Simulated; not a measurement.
Runs of the program on AlCo4. Symmetry: R-3m, No. 166, trigonal system. The conventional cell has a = 2.579 Å, b = 2.579 Å, c = 29.923 Å, α = 90.00°, β = 90.00°, γ = 120.00°. Around Co (site symmetry 3m) lie 9 Co at 2.45 to 2.58 Å and 3 Al at 2.52 Å. Co (site symmetry 3m) has 12 Co at 2.45 to 2.58 Å as nearest neighbours. Around Al (site symmetry -3m) lie 6 Co at 2.52 Å and 6 Al at 2.58 Å. The cell comes from a database or a generator and needn't be the stable form of this composition.

```csv
spin,fixed moment (μB),pressure (GPa),moment (μB),largest force (eV/Å)
"collinear, ferromagnetic start",10.0,9.3,10.00,0.61
"collinear, program default start",0.0,-16.1,0.00,0.22
"collinear, ferromagnetic start",4.0,-11.6,4.00,0.25
"collinear, ferromagnetic start",12.0,22.6,12.00,0.80
"collinear, ferromagnetic start",2.0,-11.1,2.00,0.51
"collinear, ferromagnetic start",16.0,61.3,16.00,1.18
"collinear, ferromagnetic start",6.0,-7.6,6.00,(b)
"collinear, ferromagnetic start",8.0,(a),8.00,0.43
```

Alike in all rows: task single point; level PBEsol; potentials or basis built-in PAW; cell as given; k mesh 10 × 10 × 10; cutoff (eV) 420; smearing fermi-dirac 0.05 eV.

Fill in the values left out.

(a) -0.6; (b) 0.20.

Caveats: the total moment is fixed, so each spin has its own Fermi level; the PAW data sets come from PBE, with cores solved anew for the run's functional, which leaves a small shift of forces and pressure; the thresholds are loose for stress; the starting moments weren't kept (some runs); the pressure on the cell as given is tens of GPa (some runs); forces of over 1 eV/Å show positions far from the minimum, so gaps and moduli don't describe the material at rest (some runs).

Run times: 8 timed runs behind this (PBEsol single point; inputs of 5 atoms) needed 18 to 43 s of wall time each (median 33 s), on 2 threads of Intel Xeon Platinum 8259CL (Skylake/Cascade Lake). Launch command: `dft run input.yaml --threads 2 --pin off --max-ram 5632MiB --backend cpu --events-out ev --progress --plain --runs-dir out`. The hosts were shared with other jobs. The program was a development build.
